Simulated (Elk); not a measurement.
## LiH under changes of volume

One of the cells (8.618 Å³/atom); the others are scaled copies at fixed shape and fractional positions:

```
CELL_PARAMETERS angstrom
0.00000 2.05024 2.05024
2.05024 0.00000 2.05024
2.05024 2.05024 0.00000
ATOMIC_POSITIONS crystal
Li 0.00000 0.00000 0.00000
H 0.50000 0.50000 0.50000
```

| Property | Result |
| --- | --- |
| Program | Elk 11.2.3 (patched build) |
| Functional | PBEsol |
| Potentials or basis | APW+lo converged |
| rgkmax | 10 |
| k mesh | 11 × 11 × 11 |
| Occupations | fermi-dirac, width 0.05 eV |
| Spin | no spin polarisation |

```csv
volume (Å³/atom),energy over the lowest point (meV/atom),gap on the mesh (eV)
7.942,0.00,2.94
8.111,0.73,2.95
8.280,?,?
8.618,7.08,2.98
8.787,10.39,2.99
8.956,14.21,3.00
```

Task: What does the run at 8.280 Å³/atom give?

Result: Energy over the lowest point 2.20 meV/atom; gap on the mesh 2.96 eV.

Worked out: A Birch-Murnaghan fit of order 3 (a polynomial in V^(-2/3)) to the other rows has its minimum at 7.87 Å³/atom, just outside them, with B0 = V·E''(V) = 37 GPa and B' = 3.2. It gives 2.19 meV/atom at 8.280 Å³/atom, against the run's 2.20. 

Energies are extrapolated to zero smearing.

Caveats: an odd mesh through Γ misses points on the zone boundary, where band edges often lie.

Run times: 6 timed runs behind this (PBEsol equation of state; inputs of 2 atoms) took 33 to 40 s of wall time each (median 38 s), on 4 threads of AMD EPYC 7R43 (Zen 3). Launch command: `OMP_NUM_THREADS=4 elk`. The hosts were shared with other jobs.
